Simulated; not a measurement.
Molecular dynamics of H15O8, charge -1

Input:

```yaml
accuracy: low
crystal:
  lattice:
    - [4.669, 0.0, 0.0]
    - [0.0, 4.669, 0.0]
    - [0.0, 0.0, 6.81]
  atoms:
    - { symbol: H, position: [0.12624577, 0.14137066, 0.36488069] }
    - { symbol: H, position: [0.40096653, -0.18010139, 0.10216867] }
    - { symbol: H, position: [0.62698058, 0.0341045, 0.08496528] }
    - { symbol: H, position: [0.51924726, 0.79779931, 0.63864976] }
    - { symbol: H, position: [0.65027539, 0.49816877, 0.16038897] }
    - { symbol: H, position: [0.50610657, 0.19480576, 0.61669602] }
    - { symbol: H, position: [0.22790355, 0.00878797, 0.68055959] }
    - { symbol: O, position: [0.03000705, 0.01022972, 0.26211617] }
    - { symbol: O, position: [0.00584415, 0.54044807, 0.48770557] }
    - { symbol: O, position: [-0.00415928, 0.51532131, -0.00320314] }
    - { symbol: O, position: [-0.00674341, 0.01254219, 0.77106608] }
    - { symbol: H, position: [0.60517603, 0.56427602, 0.81620775] }
    - { symbol: H, position: [0.80424007, 0.50158496, 0.54277478] }
    - { symbol: H, position: [-0.03523807, 0.83862667, 0.33435984] }
    - { symbol: H, position: [0.18104148, 0.4729697, 0.54946835] }
    - { symbol: H, position: [0.03082333, 0.34584471, 0.90910374] }
    - { symbol: H, position: [0.8826414, -0.10181291, 0.69320899] }
    - { symbol: H, position: [0.05034078, 0.71292132, 0.94229673] }
    - { symbol: H, position: [0.34791779, 0.39239995, 0.12242726] }
    - { symbol: O, position: [0.54288767, 0.54858031, 0.68126627] }
    - { symbol: O, position: [0.49388256, -0.06184291, 0.99875804] }
    - { symbol: O, position: [0.42568988, 0.01349652, 0.55349485] }
    - { symbol: O, position: [0.48583559, 0.44919565, 0.22506532] }
total_charge: -1
basis:
  ecutwfc: 420.0
kpoints:
  mp_grid: { grid: [2, 2, 1] }
hamiltonian:
  xc: pbe
  dispersion: d3bj
scf:
  occupations: { method: fermi_dirac, width: 0.05 }
  lower_state_search: "off"
md:
  timestep: 0.5
  n_steps: 400
  ensemble: nvt_nose_hoover
  temperature: 650.0
  initial_velocities: maxwell_boltzmann
  seed: 447931
  nose_hoover: { tau: 50.0, chain_length: 1 }
```

Launched with:

```bash
$ dft run input.yaml --threads 1 --pin off --max-ram 3072MiB --backend cpu --events-out ev --progress --plain --runs-dir out
```

It goes on from the last frame of an earlier run, with new velocities.

Output, in part (step lines):

```
md step     0: t =     0.00 fs  T =   650.0 K  F+E_penalty+E_count = -4776.60711525 eV  E_kin = 1.848418 eV  conserved = -4774.75869727 eV  (10 SCF iters)
md step     1: t =     0.50 fs  T =   643.0 K  F+E_penalty+E_count = -4776.58622301 eV  E_kin = 1.828487 eV  conserved = -4774.75773642 eV  (8 SCF iters)
md step     2: t =     1.00 fs  T =   631.3 K  F+E_penalty+E_count = -4776.55266284 eV  E_kin = 1.795116 eV  conserved = -4774.75755211 eV  (8 SCF iters)
md step     3: t =     1.50 fs  T =   615.4 K  F+E_penalty+E_count = -4776.50702843 eV  E_kin = 1.749977 eV  conserved = -4774.75707209 eV  (8 SCF iters)
md step     4: t =     2.00 fs  T =   597.4 K  F+E_penalty+E_count = -4776.45466100 eV  E_kin = 1.698744 eV  conserved = -4774.75597012 eV  (8 SCF iters)
md step     5: t =     2.50 fs  T =   582.6 K  F+E_penalty+E_count = -4776.41106508 eV  E_kin = 1.656619 eV  conserved = -4774.75455890 eV  (5 SCF iters)
md step     6: t =     3.00 fs  T =   578.4 K  F+E_penalty+E_count = -4776.39776396 eV  E_kin = 1.644772 eV  conserved = -4774.75319681 eV  (5 SCF iters)
md step     7: t =     3.50 fs  T =   592.2 K  F+E_penalty+E_count = -4776.43602461 eV  E_kin = 1.683959 eV  conserved = -4774.75239851 eV  (4 SCF iters)
[... lines left out ...]
md step   400: t =   200.00 fs  T =   729.6 K  F+E_penalty+E_count = -4776.47415696 eV  E_kin = 2.074682 eV  conserved = -4774.75544041 eV  (8 SCF iters)
```

The steps, from the saved trajectory:

| time (fs) | T (K) | potential energy less start (eV) | conserved less start (meV/atom) |
| --- | --- | --- | --- |
| 0.0 | 650 | 0.000 | 0.00 |
| 6.5 | 738 | -0.255 | -0.19 |
| 13.0 | 470 | 0.521 | 0.39 |
| 19.5 | 753 | -0.284 | 0.16 |
| 26.0 | 885 | -0.675 | -0.06 |
| 32.5 | 545 | 0.275 | 0.31 |
| 39.0 | 582 | 0.142 | 0.11 |
| 45.5 | 678 | -0.148 | 0.08 |
| 52.0 | 489 | 0.378 | 0.19 |
| 58.5 | 595 | 0.067 | 0.12 |
| 65.0 | 571 | 0.133 | 0.11 |
| 71.5 | 536 | 0.235 | 0.04 |
| 78.0 | 616 | 0.021 | 0.13 |
| 84.5 | 559 | 0.200 | 0.13 |
| 91.0 | 651 | -0.040 | 0.09 |
| 97.5 | 558 | 0.250 | 0.12 |
| 104.0 | 598 | 0.166 | 0.14 |
| 110.5 | 662 | 0.020 | 0.09 |
| 117.0 | 685 | -0.012 | -0.03 |
| 123.5 | 478 | 0.618 | 0.28 |
| 130.0 | 699 | 0.028 | -0.01 |
| 136.5 | 671 | 0.159 | 0.13 |
| 143.0 | 736 | 0.030 | 0.21 |
| 149.5 | 757 | 0.013 | 0.16 |
| 156.0 | 737 | 0.106 | 0.23 |
| 162.5 | 695 | 0.243 | 0.17 |
| 169.0 | 604 | 0.517 | 0.16 |
| 175.5 | 762 | 0.089 | 0.25 |
| 182.0 | 834 | -0.105 | 0.21 |
| 188.5 | 766 | 0.078 | 0.26 |
| 195.0 | 693 | 0.255 | 0.02 |

The run went to its last step. The conserved energy stayed within 0.39 meV per atom of its start (net change 0.14 meV per atom), so the integration is sound. A run of 0.2 ps of so small a system gives no equilibrium averages. Limits of this set-up: coarse k mesh, low accuracy level, charged cell in a uniform background, uncorrected.

Mean squared displacements from the first frame to the last, about the centre of mass: H 0.74 Å², O 0.26 Å².

Last frame:

```xyz
23
Lattice="4.6690 0.0000 0.0000 0.0000 4.6690 0.0000 0.0000 0.0000 6.8100" Properties=species:S:1:pos:R:3
H -0.231 1.023 2.246
H 1.198 0.366 0.407
H 2.778 0.278 0.701
H 2.297 3.071 4.612
H 3.275 2.299 0.819
H 2.643 -0.180 2.925
H 0.686 0.238 4.639
O -0.201 0.157 1.717
O -0.158 2.254 3.336
O 0.281 2.388 -0.229
O -0.078 -0.212 5.137
H 1.663 1.867 5.614
H 3.581 2.413 3.653
H 0.010 4.127 2.361
H 0.585 2.593 3.886
H -0.124 1.709 6.001
H 3.688 -0.164 4.582
H 0.027 3.277 6.114
H 2.022 2.994 0.624
O 2.433 2.090 5.109
O 2.075 0.254 6.848
O 2.432 -0.229 3.911
O 2.653 2.671 1.394
```

The run took 8.8 min on 1 thread of Arm Neoverse V1, with other jobs on the host, peak memory 0.36 GiB.
